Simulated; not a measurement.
# C2H8ClFMoO4: single points with varied inputs

How do the results and run time of C2H8ClFMoO4 respond when the settings are drawn wide?

Program: an electronic-structure code, Gaussian basis. Level of theory: the settings change from run to run. These are calculated values, not measurements.

### 1 The relaxed structure

An earlier PBE0-D4 in a triple-zeta def2 set relaxation fixed the geometry. Mo takes a core potential in def2 sets; no spin-orbit term is included.

17 atoms, charge 0, spin multiplicity 1.

Atoms are counted from 1 here; the program's logs count them from 0.

Bond lengths: C1–O2 1.401 Å, C1–H10 1.094 Å, C1–H11 1.095 Å, C1–H12 1.091 Å, O2–Mo3 1.825 Å, Mo3–O4 1.891 Å, Mo3–O5 1.888 Å, Mo3–F6 1.892 Å, Mo3–Cl7 2.398 Å, Mo3–O8 1.815 Å, O4–H13 0.963 Å, O5–H14 0.963 Å, O8–C9 1.396 Å, C9–H15 1.094 Å, C9–H16 1.091 Å, C9–H17 1.094 Å. Angles: O2–C1–H10 109.1°, O2–C1–H11 108.8°, O2–C1–H12 108.7°, H10–C1–H11 109.2°, H10–C1–H12 110.4°, H11–C1–H12 110.5°, C1–O2–Mo3 132.5°, O2–Mo3–O4 106.1°, O2–Mo3–O5 85.7°, O2–Mo3–F6 88.3°, O2–Mo3–Cl7 165.9°, O2–Mo3–O8 98.1°, O4–Mo3–O5 165.6°, O4–Mo3–F6 81.5°, O4–Mo3–Cl7 86.3°, O4–Mo3–O8 84.1°, O5–Mo3–F6 90.7°, O5–Mo3–Cl7 81.2° and more.

### 2 B3LYP5/def2-TZVPP

Set apart from the defaults: a point charge of 1.00 e beside it.

Contents of in.yaml:

```yaml
crystal:
  periodic: [false, false, false]
  atoms:
    - {symbol: C, position_ang: [-1.196200, 0.372864, 2.554490]}
    - {symbol: O, position_ang: [-1.072877, 0.041965, 1.198971]}
    - {symbol: Mo, position_ang: [0.372798, -0.124302, 0.096947]}
    - {symbol: O, position_ang: [0.232582, -1.835147, -0.697277]}
    - {symbol: O, position_ang: [0.975575, 1.483618, 0.882028]}
    - {symbol: F, position_ang: [1.219987, -1.133038, 1.455107]}
    - {symbol: Cl, position_ang: [2.522084, 0.016300, -0.956366]}
    - {symbol: O, position_ang: [-0.409769, 0.447035, -1.437897]}
    - {symbol: C, position_ang: [-0.424191, 0.101865, -2.790592]}
    - {symbol: H, position_ang: [-0.704012, -0.396059, 3.157671]}
    - {symbol: H, position_ang: [-0.706852, 1.336519, 2.729258]}
    - {symbol: H, position_ang: [-2.256301, 0.431835, 2.805844]}
    - {symbol: H, position_ang: [0.813757, -2.520012, -0.350781]}
    - {symbol: H, position_ang: [1.894756, 1.735622, 0.747319]}
    - {symbol: H, position_ang: [-0.484450, -0.987084, -2.877733]}
    - {symbol: H, position_ang: [-1.282978, 0.576598, -3.268252]}
    - {symbol: H, position_ang: [0.506081, 0.451431, -3.248746]}
basis:
  gaussian: {orbitals: def2-TZVPP, point_charges: [{charge: 1.00, position_ang: [7.290, -0.009, 0.460]}]}
hamiltonian: {xc: {name: B3LYP5}}
output: {forces: true}
```

On the command line:

```bash
$ dft run in.yaml --threads 4 --pin off --events-out ev --progress --plain --max-ram 66560MiB --backend cuda --devices 0, --max-vram 37GiB
```

The program printed, cut to the lines that bear on the results:

```text
Functional definition: B3LYP5
  name "B3LYP5"
  cite "Stephens, Devlin, Chabalowski & Frisch, J. Phys. Chem. 98, 11623 (1994) doi:10.1021/j100096a001"
  cite "Becke, Phys. Rev. A 38, 3098 (1988) doi:10.1103/PhysRevA.38.3098"
  cite "Lee, Yang & Parr, Phys. Rev. B 37, 785 (1988) doi:10.1103/PhysRevB.37.785"
  cite "Vosko, Wilk & Nusair, Can. J. Phys. 58, 1200 (1980) doi:10.1139/p80-159"
[...]
2267 factors; their error is unknown
[...]
mean field -27491.59991411 eV, -1010.2976623680 hartree, gradient 3.2e-5 eV, S^2 0.000000; 0 other end points of the search recorded, 0 dependent functions left out
[...]
reference -27491.60028429 eV, -1010.2976759717 hartree; 46, 46 occupied and 381, 381 virtual orbitals, 2267 factors
Total energy: -27491.60028429 eV, -1010.2976759717 hartree
Atom 0 at    -1.196200     0.372864     2.554490 Å, force    -0.145994     0.109610     0.509797 eV/Å
Atom 1 at    -1.072877     0.041965     1.198971 Å, force    -0.091836    -0.086501    -0.262930 eV/Å
Atom 2 at     0.372798    -0.124302     0.096947 Å, force    -0.885777    -0.020132     0.157642 eV/Å
Atom 3 at     0.232582    -1.835147    -0.697277 Å, force     0.058912    -0.319275    -0.135019 eV/Å
Atom 4 at     0.975575     1.483618     0.882028 Å, force     0.312762     0.419794     0.182520 eV/Å
Atom 5 at     1.219987    -1.133038     1.455107 Å, force     0.345665    -0.219706     0.330921 eV/Å
Atom 6 at     2.522084     0.016300    -0.956366 Å, force     0.838022     0.028537    -0.283084 eV/Å
Atom 7 at    -0.409769     0.447035    -1.437897 Å, force    -0.007147     0.188415     0.095310 eV/Å
Atom 8 at    -0.424191     0.101865    -2.790592 Å, force    -0.098004    -0.074560    -0.532590 eV/Å
Atom 9 at    -0.704012    -0.396059     3.157671 Å, force    -0.046432     0.032337    -0.016826 eV/Å
Atom 10 at    -0.706852     1.336519     2.729258 Å, force    -0.051897    -0.044895     0.000860 eV/Å
Atom 11 at    -2.256301     0.431835     2.805844 Å, force     0.068164    -0.004158    -0.007808 eV/Å
Atom 12 at     0.813757    -2.520012    -0.350781 Å, force    -0.058200    -0.110857    -0.004088 eV/Å
Atom 13 at     1.894756     1.735622     0.747319 Å, force    -0.080154     0.090259     0.018364 eV/Å
Atom 14 at    -0.484450    -0.987084    -2.877733 Å, force    -0.018203     0.067091    -0.019143 eV/Å
Atom 15 at    -1.282978     0.576598    -3.268252 Å, force     0.054780    -0.032505     0.010059 eV/Å
Atom 16 at     0.506081     0.451431    -3.248746 Å, force    -0.071414    -0.005276    -0.010755 eV/Å
Dipole moment:    -0.929957     0.101203    -0.018211 e Å
```

It took 12 s on 1 × H100 (card shared with other runs) with 4 threads, shared host.

Largest force 0.900 eV/Å, dipole 4.49 D.

### 3 BHLYP/def2-TZVP

This run has atoms shaken by 0.08 Å, D3(BJ) with three-body dispersion.

Contents of in.yaml:

```yaml
crystal:
  periodic: [false, false, false]
  atoms:
    - {symbol: C, position_ang: [-1.103374, 0.327527, 2.520023]}
    - {symbol: O, position_ang: [-1.179728, -0.041709, 1.073519]}
    - {symbol: Mo, position_ang: [0.319041, -0.183720, 0.146249]}
    - {symbol: O, position_ang: [0.169963, -1.805291, -0.684978]}
    - {symbol: O, position_ang: [1.080933, 1.577021, 0.816491]}
    - {symbol: F, position_ang: [1.338388, -1.209580, 1.592192]}
    - {symbol: Cl, position_ang: [2.462687, -0.095406, -0.963687]}
    - {symbol: O, position_ang: [-0.482406, 0.418033, -1.496216]}
    - {symbol: C, position_ang: [-0.588405, 0.062822, -2.839102]}
    - {symbol: H, position_ang: [-0.660218, -0.403578, 3.278952]}
    - {symbol: H, position_ang: [-0.797627, 1.297506, 2.702949]}
    - {symbol: H, position_ang: [-2.318070, 0.475799, 3.024088]}
    - {symbol: H, position_ang: [0.865788, -2.468461, -0.399563]}
    - {symbol: H, position_ang: [1.925985, 1.738970, 0.668992]}
    - {symbol: H, position_ang: [-0.374912, -0.960760, -2.849279]}
    - {symbol: H, position_ang: [-1.344540, 0.369851, -3.194832]}
    - {symbol: H, position_ang: [0.560752, 0.508621, -3.378641]}
basis:
  gaussian: {orbitals: def2-TZVP}
hamiltonian: {xc: {name: BHLYP}, dispersion: d3bjatm}
```

The command is unchanged.

The program printed:

```text
Functional definition: BHLYP
  name "BHLYP"
  cite "Becke, J. Chem. Phys. 98, 1372 (1993) doi:10.1063/1.464304"
  cite "Becke, Phys. Rev. A 38, 3098 (1988) doi:10.1103/PhysRevA.38.3098"
  cite "Lee, Yang & Parr, Phys. Rev. B 37, 785 (1988) doi:10.1103/PhysRevB.37.785"
  parameter a = 0.5
  exchange = (1 - a)*b88_x + a*exact_x
  correlation = lyp_c
2395 factors; their error is unknown
mean field evaluation 1: about -27460.1881 eV, gradient 1.1e2 eV
mean field evaluation 2: about -27237.9951 eV, gradient 3.6e2 eV
mean field evaluation 4: about -27481.6461 eV, gradient 3.1e1 eV
mean field evaluation 8: about -27483.2881 eV, gradient 1.6e-1 eV
mean field evaluation 16: about -27483.5779 eV, gradient 1.1e-2 eV
mean field -27483.57787378 eV, -1010.0028578231 hartree, gradient 3.4e-5 eV, S^2 0.000000; 0 other end points of the search recorded, 0 dependent functions left out
reference -27483.57812437 eV, -1010.0028670321 hartree; 46, 46 occupied and 296, 296 virtual orbitals, 2395 factors
Total energy: -27484.31844909 eV, -1010.0300734638 hartree
```

Run time: 11 s. Hardware: 1 × H100 (card shared with other runs) with 4 threads, shared host.

### 4 BLYP/ANO-RCC-VTZP

Set apart from the defaults: a grid of angular degree 23, relativity set to none, high accuracy.

Contents of in.yaml:

```yaml
crystal:
  periodic: [false, false, false]
  atoms:
    - {symbol: C, position_ang: [-1.196200, 0.372864, 2.554490]}
    - {symbol: O, position_ang: [-1.072877, 0.041965, 1.198971]}
    - {symbol: Mo, position_ang: [0.372798, -0.124302, 0.096947]}
    - {symbol: O, position_ang: [0.232582, -1.835147, -0.697277]}
    - {symbol: O, position_ang: [0.975575, 1.483618, 0.882028]}
    - {symbol: F, position_ang: [1.219987, -1.133038, 1.455107]}
    - {symbol: Cl, position_ang: [2.522084, 0.016300, -0.956366]}
    - {symbol: O, position_ang: [-0.409769, 0.447035, -1.437897]}
    - {symbol: C, position_ang: [-0.424191, 0.101865, -2.790592]}
    - {symbol: H, position_ang: [-0.704012, -0.396059, 3.157671]}
    - {symbol: H, position_ang: [-0.706852, 1.336519, 2.729258]}
    - {symbol: H, position_ang: [-2.256301, 0.431835, 2.805844]}
    - {symbol: H, position_ang: [0.813757, -2.520012, -0.350781]}
    - {symbol: H, position_ang: [1.894756, 1.735622, 0.747319]}
    - {symbol: H, position_ang: [-0.484450, -0.987084, -2.877733]}
    - {symbol: H, position_ang: [-1.282978, 0.576598, -3.268252]}
    - {symbol: H, position_ang: [0.506081, 0.451431, -3.248746]}
basis:
  gaussian: {orbitals: ANO-RCC-VTZP, final_grid: {core_spheres: 8, valence_spheres: 7, degree: 23}}
hamiltonian: {xc: {name: BLYP}, pseudopotentials: {relativity: none}}
accuracy: high
output: {forces: true}
```

The command is unchanged.

The program printed, cut to the lines that bear on the results:

```text
Functional definition: BLYP
  name "BLYP"
  cite "Becke, Phys. Rev. A 38, 3098 (1988) doi:10.1103/PhysRevA.38.3098"
  cite "Lee, Yang & Parr, Phys. Rev. B 37, 785 (1988) doi:10.1103/PhysRevB.37.785"
[...]
8344 factors; integrals over basis functions are off by at most 4.8e-9 eV
[...]
mean field -132204.28829236 eV, -4858.4179834591 hartree, gradient 6.6e-8 eV, S^2 0.000000; 0 other end points of the search recorded, 0 dependent functions left out
[...]
reference -132204.28836578 eV, -4858.4179861571 hartree; 60, 60 occupied and 364, 364 virtual orbitals, 8344 factors
WARN: the results are in doubt because the basis set is contracted for relativity, which is off
Total energy: -132204.28836578 eV, -4858.4179861571 hartree
Atom 0 at    -1.196200     0.372864     2.554490 Å, force    -0.712289    -0.074745    -0.239667 eV/Å
Atom 1 at    -1.072877     0.041965     1.198971 Å, force     5.195305    -0.168619    -1.993138 eV/Å
[...]
Atom 7 at    -0.409769     0.447035    -1.437897 Å, force     3.919234    -3.691698     4.252361 eV/Å
Atom 8 at    -0.424191     0.101865    -2.790592 Å, force    -0.665816     0.770780     0.284195 eV/Å
Atom 9 at    -0.704012    -0.396059     3.157671 Å, force     0.073721    -0.059365     0.117018 eV/Å
Atom 10 at    -0.706852     1.336519     2.729258 Å, force     0.100339     0.072355     0.008418 eV/Å
Atom 11 at    -2.256301     0.431835     2.805844 Å, force    -0.075775    -0.067020    -0.242859 eV/Å
Atom 12 at     0.813757    -2.520012    -0.350781 Å, force    -0.073430    -0.332102    -0.187075 eV/Å
Atom 13 at     1.894756     1.735622     0.747319 Å, force    -0.003578     0.319941     0.076200 eV/Å
Atom 14 at    -0.484450    -0.987084    -2.877733 Å, force     0.059649    -0.085974     0.001595 eV/Å
Atom 15 at    -1.282978     0.576598    -3.268252 Å, force    -0.040374     0.153966     0.290096 eV/Å
Atom 16 at     0.506081     0.451431    -3.248746 Å, force     0.083750     0.022009    -0.114417 eV/Å
Dipole moment:    -0.622818     0.110559    -0.026715 e Å
In doubt: the basis set is contracted for relativity, which is off
```

Run time: 2.3 min. Hardware: 1 × H100 (card shared with other runs) with 4 threads, shared host; peak host memory 2.8 GiB.

Largest force 10.063 eV/Å, dipole 3.04 D. The log holds a warning on this run.

### 5 PBE0-DH/def2-SVPD

Set apart from the defaults: finite nuclei, relativity set to scalar.

in.yaml: that of step 4 with these lines changed.

```diff
@@ -21,5 +21,3 @@
 basis:
-  gaussian: {orbitals: ANO-RCC-VTZP, final_grid: {core_spheres: 8, valence_spheres: 7, degree: 23}}
-hamiltonian: {xc: {name: BLYP}, pseudopotentials: {relativity: none}}
-accuracy: high
-output: {forces: true}
+  gaussian: {orbitals: def2-SVPD, nuclear_model: gaussian}
+hamiltonian: {xc: {name: PBE0-DH}, pseudopotentials: {relativity: scalar}}
```

On the command line:

```bash
$ dft run in.yaml --threads 4 --pin off --events-out ev --progress --plain --max-ram 66560MiB --backend cpu
```

The program printed, cut to the lines that bear on the results:

```text
Functional definition: PBE0-DH
  name "PBE0-DH"
  cite "Brémond & Adamo, J. Chem. Phys. 135, 024106 (2011) doi:10.1063/1.3604569"
  cite "Perdew, Burke & Ernzerhof, Phys. Rev. Lett. 77, 3865 (1996) doi:10.1103/PhysRevLett.77.3865"
[...]
2713 factors; integrals over basis functions are off by at most 1.1e-3 eV
[...]
mean field -27491.63992474 eV, -1010.2991327315 hartree, gradient 3.7e-6 eV, S^2 0.000000; 0 other end points of the search recorded, 0 dependent functions left out
12 core orbitals not correlated: weight in the atoms' cores, before any rotation towards them, 1.000 or more for the frozen orbitals, at most 0.000 for the correlated occupied ones
reference -27491.63995908 eV, -1010.2991339935 hartree; 34, 34 occupied and 234, 234 virtual orbitals, 2713 factors
second order -67.71528148 eV of doubles, -0.00000000 eV of singles
Total energy: -27500.10436927 eV, -1010.6101953304 hartree
Relativity: scalar
```

It took 36 s on 4 threads, shared host; peak memory 1.7 GiB.

### 6 r2SCANh/x2c-TZVPPall

Set apart from the defaults: multiplicity 3, D4 dispersion.

in.yaml: that of step 5 with these lines changed.

```diff
@@ -21,3 +21,4 @@
 basis:
-  gaussian: {orbitals: def2-SVPD, nuclear_model: gaussian}
-hamiltonian: {xc: {name: PBE0-DH}, pseudopotentials: {relativity: scalar}}
+  gaussian: {orbitals: x2c-TZVPPall}
+magnetization: {spin_polarized: true, initial_magnetization: 2}
+hamiltonian: {xc: {name: r2SCANh}, dispersion: d4}
```

On the command line:

```bash
$ dft run in.yaml --threads 4 --pin off --events-out ev --progress --plain --max-ram 66560MiB --backend cuda --devices 0, --max-vram 37GiB
```

The program printed, cut to the lines that bear on the results:

```text
Functional definition: r2SCANh
  name "r2SCANh"
  cite "Bursch, Neugebauer, Ehlert & Grimme, J. Chem. Phys. 156, 134105 (2022) doi:10.1063/5.0086040"
  cite "Furness, Kaplan, Ning, Perdew & Sun, J. Phys. Chem. Lett. 11, 8208 (2020) doi:10.1021/acs.jpclett.0c02405"
  cite "Furness, Kaplan, Ning, Perdew & Sun, J. Phys. Chem. Lett. 11, 9248 (2020) doi:10.1021/acs.jpclett.0c03077"
  parent r2scan
[...]
2452 factors; their error is unknown
[...]
mean field -135845.27565609 eV, -4992.2218011264 hartree, gradient 7.2e-6 eV, S^2 2.011041; 10 other end points of the search recorded, 0 dependent functions left out
reference -135845.27568489 eV, -4992.2218021847 hartree; 61, 59 occupied and 389, 391 virtual orbitals, 2452 factors
Total energy: -135845.41587613 eV, -4992.2269541179 hartree
Relativity: scalar
```

Wall time 56 s (1 × H100 (card shared with other runs) with 4 threads, shared host); peak host memory 1.2 GiB.

⟨S²⟩ 2.011.

(Continued in part 2 of 2.)

Hardware used for the timed runs behind this: 4 threads (processor not recorded), plus one NVIDIA H100 GPU for 5 of the runs. Some GPUs were shared with other jobs. The program was a development build.
